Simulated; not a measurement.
# CH₅AlNO radical: a spread of methods and bases, part 2 of 2

Gaussian basis; the settings change from run to run. The steps go on from the part before.

## Step 9: HSE06/def2-SVP

This run has charge +1, multiplicity 1, unrestricted orbitals, D4 dispersion.

The input, in.yaml:

```yaml
crystal:
  periodic: [false, false, false]
  atoms:
    - {symbol: C, position_ang: [0.951791, 1.431975, -0.768092]}
    - {symbol: O, position_ang: [0.148939, 0.385546, -0.319357]}
    - {symbol: Al, position_ang: [0.117632, -0.743240, 0.940242]}
    - {symbol: N, position_ang: [-1.253175, -1.862825, 0.947129]}
    - {symbol: H, position_ang: [1.286788, 1.238623, -1.793062]}
    - {symbol: H, position_ang: [1.842982, 1.579287, -0.145224]}
    - {symbol: H, position_ang: [0.385552, 2.369882, -0.771574]}
    - {symbol: H, position_ang: [-1.991673, -1.860897, 0.260338]}
    - {symbol: H, position_ang: [-1.400437, -2.584551, 1.632499]}
basis:
  gaussian: {orbitals: def2-SVP}
total_charge: 1
magnetization: {spin_polarized: true, initial_magnetization: 0}
hamiltonian: {xc: {name: HSE06}, dispersion: d4}
output: {forces: true}
```

On the command line:

```console
dft run in.yaml --threads 4 --pin off --events-out ev --progress --plain --max-ram 10444MiB
```

What it wrote:

```text
Functional definition: HSE06
  name "HSE06"
  cite "Heyd, Scuseria & Ernzerhof, J. Chem. Phys. 118, 8207 (2003) doi:10.1063/1.1564060"
  cite "Krukau, Vydrov, Izmaylov & Scuseria, J. Chem. Phys. 125, 224106 (2006) doi:10.1063/1.2404663"
  cite "Heyd & Scuseria, J. Chem. Phys. 120, 7274 (2004) doi:10.1063/1.1668634"
  cite "Ernzerhof & Perdew, J. Chem. Phys. 109, 3313 (1998) doi:10.1063/1.476928"
  cite "Perdew, Burke & Ernzerhof, Phys. Rev. Lett. 77, 3865 (1996) doi:10.1103/PhysRevLett.77.3865"
  parent pbe
  parameter a = 0.25
  parameter omega = 0.11/bohr
  # The whole range is PBE's own exchange, as in plane waves. The composition of these papers is wPBEh.
  exchange = pbe_x - a*pbe_x_sr(omega) + a*exact_x_sr(omega)
  correlation = pbe_c
835 factors; integrals over basis functions are off by at most 1.4e-3 eV
82 factors; integrals over basis functions are off by at most 5.5e-7 eV
mean field evaluation 1: about -11208.1450 eV, gradient 7.3e1 eV
mean field evaluation 2: about -11106.7227 eV, gradient 1.5e2 eV
mean field evaluation 4: about -11229.2927 eV, gradient 2.1e1 eV
mean field evaluation 8: about -11230.9706 eV, gradient 3.5e-1 eV
mean field evaluation 16: about -11231.1676 eV, gradient 6.6e-5 eV
mean field -11231.16761775 eV, -412.7377971935 hartree, gradient 6.6e-5 eV, S^2 0.000000; 1 other end points of the search recorded, 0 dependent functions left out
the calculation of the forces begins
reference -11231.16765674 eV, -412.7377986262 hartree; 19, 19 occupied and 66, 66 virtual orbitals, 835 factors
Total energy: -11231.26540203 eV, -412.7413906994 hartree
Atom 0 at     0.951791     1.431975    -0.768092 Å, force     0.373256     0.733920    -0.473444 eV/Å
Atom 1 at     0.148939     0.385546    -0.319357 Å, force     0.784764    -0.744329     1.569724 eV/Å
Atom 2 at     0.117632    -0.743240     0.940242 Å, force    -2.456662    -0.243652    -1.995904 eV/Å
Atom 3 at    -1.253175    -1.862825     0.947129 Å, force     1.690228     0.337231     1.181489 eV/Å
Atom 4 at     1.286788     1.238623    -1.793062 Å, force     0.023891    -0.155441    -0.160916 eV/Å
Atom 5 at     1.842982     1.579287    -0.145224 Å, force     0.097380     0.045869     0.026245 eV/Å
Atom 6 at     0.385552     2.369882    -0.771574 Å, force    -0.181130     0.104093     0.072077 eV/Å
Atom 7 at    -1.991673    -1.860897     0.260338 Å, force    -0.181741     0.296904    -0.508015 eV/Å
Atom 8 at    -1.400437    -2.584551     1.632499 Å, force    -0.149985    -0.374595     0.288744 eV/Å
Dipole moment:     0.415759    -0.366559     0.802639 e Å
```

Run time: 1.4 s. Hardware: 4 threads of Arm Neoverse V2, shared host; peak memory 0.39 GiB.

Largest force 3.175 eV/Å, ⟨S²⟩ 0.000.

## Step 10: rPW86-PBE/x2c-TZVPPall

Options: restricted open-shell orbitals, atoms shaken by 0.08 Å.

The input, in.yaml:

```yaml
crystal:
  periodic: [false, false, false]
  atoms:
    - {symbol: C, position_ang: [0.923295, 1.266492, -0.772803]}
    - {symbol: O, position_ang: [0.035592, 0.476708, -0.226080]}
    - {symbol: Al, position_ang: [0.126347, -0.781632, 0.836062]}
    - {symbol: N, position_ang: [-1.268239, -1.857580, 0.876161]}
    - {symbol: H, position_ang: [1.360089, 1.301672, -1.880652]}
    - {symbol: H, position_ang: [1.877905, 1.560706, -0.027563]}
    - {symbol: H, position_ang: [0.272923, 2.370008, -0.654829]}
    - {symbol: H, position_ang: [-1.885929, -1.857665, 0.200447]}
    - {symbol: H, position_ang: [-1.401532, -2.552157, 1.636006]}
basis:
  gaussian: {orbitals: x2c-TZVPPall}
magnetization: {spin_polarized: false, initial_magnetization: 1}
hamiltonian: {xc: {name: rPW86-PBE}}
output: {forces: true}
```

Same command.

What it wrote:

```text
Functional definition: rPW86-PBE
  name "rPW86-PBE"
  cite "Murray, Lee & Langreth, J. Chem. Theory Comput. 5, 2754 (2009) doi:10.1021/ct900365q"
  cite "Perdew, Burke & Ernzerhof, Phys. Rev. Lett. 77, 3865 (1996) doi:10.1103/PhysRevLett.77.3865"
  parent pbe
  exchange = rpw86_x
  correlation = pbe_c
1048 factors; their error is unknown
mean field evaluation 1: about -11263.1805 eV, gradient 1.1e2 eV
mean field evaluation 2: about -11139.2683 eV, gradient 2.2e2 eV
mean field evaluation 4: about -11283.2829 eV, gradient 3.5e1 eV
mean field evaluation 8: about -11285.5735 eV, gradient 1.7e-1 eV
mean field evaluation 16: about -11285.5502 eV, gradient 1.1e-2 eV
mean field evaluation 32: about -11196.2083 eV, gradient 1.1e2 eV
mean field -11285.55021131 eV, -414.7363206451 hartree, gradient 4.5e-5 eV, S^2 0.750000; 2 other end points of the search recorded, 0 dependent functions left out
the calculation of the forces begins
reference -11285.55032712 eV, -414.7363249009 hartree; 20, 19 occupied and 185, 186 virtual orbitals, 1048 factors
Total energy: -11285.55032712 eV, -414.7363249009 hartree
Relativity: scalar
Atom 0 at     0.923295     1.266492    -0.772803 Å, force     2.521929     8.075791     0.230295 eV/Å
Atom 1 at     0.035592     0.476708    -0.226080 Å, force    -1.505523    -2.236095    -0.930869 eV/Å
Atom 2 at     0.126347    -0.781632     0.836062 Å, force     0.482365    -1.418232     1.580243 eV/Å
Atom 3 at    -1.268239    -1.857580     0.876161 Å, force     3.770895    -0.723509     5.090945 eV/Å
Atom 4 at     1.360089     1.301672    -1.880652 Å, force    -1.252349    -1.098685     1.897841 eV/Å
Atom 5 at     1.877905     1.560706    -0.027563 Å, force    -1.787697    -1.040771    -1.753825 eV/Å
Atom 6 at     0.272923     2.370008    -0.654829 Å, force     2.130929    -1.852960    -1.007924 eV/Å
Atom 7 at    -1.885929    -1.857665     0.200447 Å, force    -4.237692    -0.335359    -4.056244 eV/Å
Atom 8 at    -1.401532    -2.552157     1.636006 Å, force    -0.122857     0.629820    -1.050462 eV/Å
Dipole moment:    -0.037969    -0.238235     0.058260 e Å
```

It took 7.5 s on 4 threads of Arm Neoverse V2, shared host; peak memory 0.44 GiB.

Largest force 8.464 eV/Å, dipole 1.19 D.

## Step 11: The runs in one table

```
                 level  charge  multiplicity  geometry  functions  energy (eV)    time
     r2SCANh/6-31++G**       0             2   relaxed        110   -11249.768     7 s
     rPW86-PBE/cc-pVTZ       0             2    shaken        194   -11271.974   4.2 s
        r2SCANh/STO-3G       0             2   relaxed         29   -11108.179  0.95 s
   r2SCAN50/cc-pVTZ-DK       0             2   relaxed        194   -11265.404   5.5 s
            B97/STO-3G       0             2    shaken         29   -11108.559   0.8 s
       PBE0/def2-mTZVP       0             2    scaled         99   -11238.808   1.4 s
      wB97/aug-cc-pVTZ       0             2    shaken        303   -11253.206    13 s
        HSE06/def2-SVP       1             1   relaxed         85   -11231.265   1.4 s
rPW86-PBE/x2c-TZVPPall       0             2    shaken        205   -11285.550   7.5 s
```

## Step 12: Outcome

This closing draws on all 2 parts.

| quantity | value |
| --- | --- |
| runs | 9 |
| quickest | B97/STO-3G, 0.8 s |
| slowest | wB97/aug-cc-pVTZ, 13 s |
| spread of total energies, same state and geometry | 157.2 eV |
| dipole, same state and geometry | 0.42 to 0.46 D |

**Reading.** wB97/aug-cc-pVTZ took 16 times as long as B97/STO-3G. The jobs differ in tasks and options as well as level. Total energies at one charge and spin differ by 157 eV between levels, so only differences within one level mean anything. Some of these runs are scalar-relativistic and others not, which shifts the totals of all-electron atoms past neon by several eV an atom and more; core potentials, where a basis has them, take the core out of the total altogether. At the PBE0-D4/def2-TZVP geometry and in the same state, the sound runs without point charges leave forces up to 0.49 eV/Å (r2SCAN50/cc-pVTZ-DK), against 8.5 eV/Å where the atoms were moved.
